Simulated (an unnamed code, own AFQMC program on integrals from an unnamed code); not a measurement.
**SiGeH3 (doublet): AFQMC on the coupled-cluster ladder at distance Si1–Ge2 = 8.389 Å, cc-pVDZ**

Aim: compute SiGeH3 (doublet) with auxiliary-field quantum Monte Carlo on the same integrals as coupled cluster, and set the energies side by side.

Program: unnamed code, Gaussian basis, and an in-house AFQMC program on its integrals; all values are calculated. Level of theory: cc-pVDZ, frozen cores. These are calculated values, not measurements.

Plan: PBE (unrestricted); r2SCAN (unrestricted); PBE0 (unrestricted); B3LYP (unrestricted); B2PLYP (unrestricted); CCSD(T) on UHF; Phaseless AFQMC, CISD trial on UHF; Phaseless AFQMC, single-determinant trial on UHF; CCSD(T) on ROHF; Phaseless AFQMC, single-determinant trial on ROHF.

3 further runs of the same task are left out: 3 that didn't finish.

## Step 1: The geometry

The geometry derives from a PBE0/def2-TZVP stationary point (not a proven minimum). One bond is set to the value named and the two fragments are kept rigid. No spin-orbit coupling is included. The filled d shell of Ge may be among the frozen orbitals whatever the setting's name suggests; the logs give the count.

5 atoms, charge 0, spin multiplicity 2.

Atoms are counted from 1 here; the program's logs count them from 0.

Bond lengths: Ge2–H3 1.550 Å, Ge2–H4 1.543 Å, Ge2–H5 1.543 Å. Angles: H3–Ge2–H4 106.8°, H3–Ge2–H5 106.8°, H4–Ge2–H5 107.6°.

## Step 2: PBE (unrestricted)

Input file in.yaml:

```yaml
crystal:
  periodic: [false, false, false]
  atoms:
    - {symbol: Si, position_ang: [0.071284, 0.000001, 7.050374]}
    - {symbol: Ge, position_ang: [0.054674, 0.000001, -1.338610]}
    - {symbol: H, position_ang: [-1.457296, -0.000015, -1.681252]}
    - {symbol: H, position_ang: [0.665656, 1.244921, -2.015256]}
    - {symbol: H, position_ang: [0.665682, -1.244906, -2.015257]}
basis:
  gaussian: {orbitals: cc-pVDZ}
magnetization: {spin_polarized: true, initial_magnetization: 1}
hamiltonian: {xc: {name: PBE}}
output: {orbitals: {seedname: orbitals}}
```

Run with:

```console
> dft run in.yaml --threads 1 --pin off --events-out ev --progress --plain --max-ram 1382MiB
```

What it wrote:

```text
Functional definition: PBE
  name "PBE"
  cite "Perdew, Burke & Ernzerhof, Phys. Rev. Lett. 77, 3865 (1996) doi:10.1103/PhysRevLett.77.3865"
  parent pbe
  parameter kappa = 0.804
  parameter beta = 0.06672455060314922
  exchange = pbe_x(kappa = kappa, mu = beta*pi^2/3)
  correlation = pbe_c(beta = beta)
640 factors; integrals over basis functions are off by at most 1.1e-3 eV
mean field evaluation 1: about -64418.1907 eV, gradient 1.3e1 eV
mean field evaluation 2: about -64280.1306 eV, gradient 6.2e1 eV
mean field evaluation 4: about -64347.3569 eV, gradient 3.9e1 eV
mean field evaluation 8: about -64425.7659 eV, gradient 1.6e0 eV
mean field evaluation 16: about -64425.7987 eV, gradient 7.3e-6 eV
mean field evaluation 32: about -64425.4792 eV, gradient 7.1e-1 eV
mean field evaluation 64: about -64425.7986 eV, gradient 2.1e-3 eV
mean field evaluation 96: about -64425.6857 eV, gradient 2.8e0 eV
mean field evaluation 128: about -64425.7987 eV, gradient 3.9e-3 eV
mean field evaluation 160: about -64425.7987 eV, gradient 2.9e-2 eV
mean field evaluation 192: about -64425.5061 eV, gradient 9.0e-2 eV
mean field evaluation 224: about -64425.7987 eV, gradient 4.0e-8 eV
mean field -64425.79874506 eV, -2367.6044345061 hartree, gradient 2.2e-6 eV, S^2 1.754478; 16 other end points of the search recorded, 0 dependent functions left out
reference -64425.79879349 eV, -2367.6044362858 hartree; 25, 24 occupied and 35, 36 virtual orbitals, 640 factors
Total energy: -64425.79879349 eV, -2367.6044362858 hartree
```

It took 60 s on 1 thread of Arm Neoverse V1, shared host.

From the report: ⟨S²⟩ of the determinant 1.754 (pure doublet: 0.75). The determinant is far from a pure spin state, so its energy mixes those of several spin states (harmless only where they are near-degenerate, as at dissociation).

## Step 3: r2SCAN (unrestricted)

in.yaml, as its differences from that of step 2:

```diff
@@ -11,3 +11,2 @@
 magnetization: {spin_polarized: true, initial_magnetization: 1}
-hamiltonian: {xc: {name: PBE}}
-output: {orbitals: {seedname: orbitals}}
+hamiltonian: {xc: {name: r2SCAN}}
```

Same command.

What it wrote (excerpt; [...] marks lines left out):

```text
Functional definition: r2SCAN
  name "r2SCAN"
  cite "Furness, Kaplan, Ning, Perdew & Sun, J. Phys. Chem. Lett. 11, 8208 (2020) doi:10.1021/acs.jpclett.0c02405"
  cite "Furness, Kaplan, Ning, Perdew & Sun, J. Phys. Chem. Lett. 11, 9248 (2020) doi:10.1021/acs.jpclett.0c03077"
  parent r2scan
[...]
640 factors; integrals over basis functions are off by at most 1.1e-3 eV
[...]
mean field -64437.57857749 eV, -2368.0373353634 hartree, gradient 3.9e-6 eV, S^2 1.759967; 19 other end points of the search recorded, 0 dependent functions left out
reference -64437.57859398 eV, -2368.0373359693 hartree; 25, 24 occupied and 35, 36 virtual orbitals, 640 factors
Total energy: -64437.57859398 eV, -2368.0373359693 hartree
```

Wall time 4.6 min (1 thread of Arm Neoverse V1, shared host).

From the report: ⟨S²⟩ of the determinant 1.760 (pure doublet: 0.75). The determinant is far from a pure spin state, so its energy mixes those of several spin states (harmless only where they are near-degenerate, as at dissociation).

## Step 4: PBE0 (unrestricted)

in.yaml, as its differences from that of step 3:

```diff
@@ -11,2 +11,3 @@
 magnetization: {spin_polarized: true, initial_magnetization: 1}
-hamiltonian: {xc: {name: r2SCAN}}
+hamiltonian: {xc: {name: PBE0}}
+output: {orbitals: {seedname: orbitals}}
```

Same command.

What it wrote (excerpt; [...] marks lines left out):

```text
Functional definition: PBE0
  name "PBE0"
  cite "Adamo & Barone, J. Chem. Phys. 110, 6158 (1999) doi:10.1063/1.478522"
  cite "Perdew, Burke & Ernzerhof, Phys. Rev. Lett. 77, 3865 (1996) doi:10.1103/PhysRevLett.77.3865"
  parent pbe
[...]
640 factors; integrals over basis functions are off by at most 1.1e-3 eV
[...]
mean field -64428.21933203 eV, -2367.6933894367 hartree, gradient 8.0e-6 eV, S^2 1.755964; 9 other end points of the search recorded, 0 dependent functions left out
reference -64428.21936838 eV, -2367.6933907723 hartree; 25, 24 occupied and 35, 36 virtual orbitals, 640 factors
Total energy: -64428.21936838 eV, -2367.6933907723 hartree
```

Wall time 32 s (1 thread of Arm Neoverse V1, shared host).

From the report: ⟨S²⟩ of the determinant 1.756 (pure doublet: 0.75). The determinant is far from a pure spin state, so its energy mixes those of several spin states (harmless only where they are near-degenerate, as at dissociation).

## Step 5: B3LYP (unrestricted)

in.yaml, as its differences from that of step 4:

```diff
@@ -11,3 +11,2 @@
 magnetization: {spin_polarized: true, initial_magnetization: 1}
-hamiltonian: {xc: {name: PBE0}}
-output: {orbitals: {seedname: orbitals}}
+hamiltonian: {xc: {name: B3LYP}}
```

The command is unchanged.

What it wrote (excerpt; [...] marks lines left out):

```text
Functional definition: B3LYP
  name "B3LYP"
  cite "Stephens, Devlin, Chabalowski & Frisch, J. Phys. Chem. 98, 11623 (1994) doi:10.1021/j100096a001"
  cite "Becke, Phys. Rev. A 38, 3098 (1988) doi:10.1103/PhysRevA.38.3098"
  cite "Lee, Yang & Parr, Phys. Rev. B 37, 785 (1988) doi:10.1103/PhysRevB.37.785"
  cite "Vosko, Wilk & Nusair, Can. J. Phys. 58, 1200 (1980) doi:10.1139/p80-159"
[...]
640 factors; integrals over basis functions are off by at most 1.1e-3 eV
[...]
mean field -64440.67567318 eV, -2368.1511515305 hartree, gradient 7.9e-6 eV, S^2 1.754051; 18 other end points of the search recorded, 0 dependent functions left out
reference -64440.67598720 eV, -2368.1511630706 hartree; 25, 24 occupied and 35, 36 virtual orbitals, 640 factors
Total energy: -64440.67598720 eV, -2368.1511630706 hartree
```

Wall time 59 s (1 thread of Arm Neoverse V1, shared host).

From the report: ⟨S²⟩ of the determinant 1.754 (pure doublet: 0.75). The determinant is far from a pure spin state, so its energy mixes those of several spin states (harmless only where they are near-degenerate, as at dissociation).

## Step 6: B2PLYP (unrestricted)

in.yaml, as its differences from that of step 5:

```diff
@@ -11,2 +11,3 @@
 magnetization: {spin_polarized: true, initial_magnetization: 1}
-hamiltonian: {xc: {name: B3LYP}}
+hamiltonian: {xc: {name: B2PLYP}}
+correlation: {electrons: outside_noble_gas}
```

The command is unchanged.

What it wrote (excerpt; [...] marks lines left out):

```text
Functional definition: B2PLYP
  name "B2PLYP"
  cite "Grimme, J. Chem. Phys. 124, 034108 (2006) doi:10.1063/1.2148954"
  cite "Becke, Phys. Rev. A 38, 3098 (1988) doi:10.1103/PhysRevA.38.3098"
  cite "Lee, Yang & Parr, Phys. Rev. B 37, 785 (1988) doi:10.1103/PhysRevB.37.785"
[...]
640 factors; integrals over basis functions are off by at most 1.1e-3 eV
[...]
mean field -64422.59323409 eV, -2367.4866341508 hartree, gradient 1.4e-10 eV, S^2 1.757164; 11 other end points of the search recorded, 0 dependent functions left out
19 core orbitals not correlated: weight in the atoms' cores, before any rotation towards them, 0.999 or more for the frozen orbitals, at most 0.001 for the correlated occupied ones
reference -64422.59343381 eV, -2367.4866414901 hartree; 6, 5 occupied and 35, 36 virtual orbitals, 640 factors
second order -4.67827700 eV of doubles, -0.00000000 eV of singles
Total energy: -64423.85656859 eV, -2367.5330608375 hartree
```

Run time: 1.8 min. Hardware: 1 thread of Arm Neoverse V1, shared host.

From the report: ⟨S²⟩ of the determinant 1.757 (pure doublet: 0.75). The determinant is far from a pure spin state, so its energy mixes those of several spin states (harmless only where they are near-degenerate, as at dissociation).

## Step 7: CCSD(T) on UHF

in.yaml, as its differences from that of step 6:

```diff
@@ -11,3 +11,2 @@
 magnetization: {spin_polarized: true, initial_magnetization: 1}
-hamiltonian: {xc: {name: B2PLYP}}
-correlation: {electrons: outside_noble_gas}
+correlation: {method: ccsd_t, electrons: outside_noble_gas, hamiltonian_folder: ham}
```

Launched as before.

What it wrote (excerpt; [...] marks lines left out):

```text
Functional definition: HF
  name "HF"
  cite "Fock, Z. Phys. 61, 126 (1930) doi:10.1007/BF01340294"
  parent pbe
[...]
640 factors; integrals over basis functions are off by at most 1.1e-3 eV
[...]
mean field -64378.95800585 eV, -2365.8830690900 hartree, gradient 9.0e-11 eV, S^2 1.764324; 26 other end points of the search recorded, 0 dependent functions left out
determinant -64378.95800585 eV, -2365.8830690900 hartree, with singles and doubles -64383.87185873 eV, -2366.0636498525 hartree
determinant -64378.95797597 eV, -2365.8830679921 hartree, with singles and doubles -64383.87183460 eV, -2366.0636489660 hartree
determinant -64378.95700836 eV, -2365.8830324328 hartree, with singles and doubles -64383.87117974 eV, -2366.0636249000 hartree
determinant -64378.60593435 eV, -2365.8701307011 hartree, with singles and doubles -64383.49769100 eV, -2366.0498994422 hartree
[...]
determinant -64378.95700836 eV, -2365.8830324328 hartree, with singles and doubles -64383.87111918 eV, -2366.0636226745 hartree
determinant -64378.60593435 eV, -2365.8701307011 hartree, with singles and doubles -64383.51714814 eV, -2366.0506144790 hartree
determinant -64378.60590346 eV, -2365.8701295659 hartree, with singles and doubles -64383.51712319 eV, -2366.0506135619 hartree
determinant -64378.60490186 eV, -2365.8700927575 hartree, with singles and doubles -64383.51647375 eV, -2366.0505896954 hartree
19 core orbitals not correlated: weight in the atoms' cores, before any rotation towards them, 0.999 or more for the frozen orbitals, at most 0.000 for the correlated occupied ones
reference -64378.95800585 eV, -2365.8830690900 hartree; 6, 5 occupied and 35, 36 virtual orbitals, 640 factors
second order -3.69849407 eV of doubles, -0.00000000 eV of singles
cycle   1  -4.91379596 eV  change   -3.6e-6 eV  update   2.3e-6
perturbative correction -0.08450850 eV, -0.0031056301 hartree
Total energy: -64383.95631031 eV, -2366.0667533910 hartree
```

Run time: 44 s. Hardware: 1 thread of Arm Neoverse V1, shared host.

From the report: ⟨S²⟩ of the determinant 1.764 (pure doublet: 0.75); correlation -4.9983 eV; T1 0.010; largest double amplitude 0.11. The determinant is far from a pure spin state, so its energy mixes those of several spin states (harmless only where they are near-degenerate, as at dissociation).

This run also writes the integrals to the folder ham.

(Part 1 of 2 ends here.)
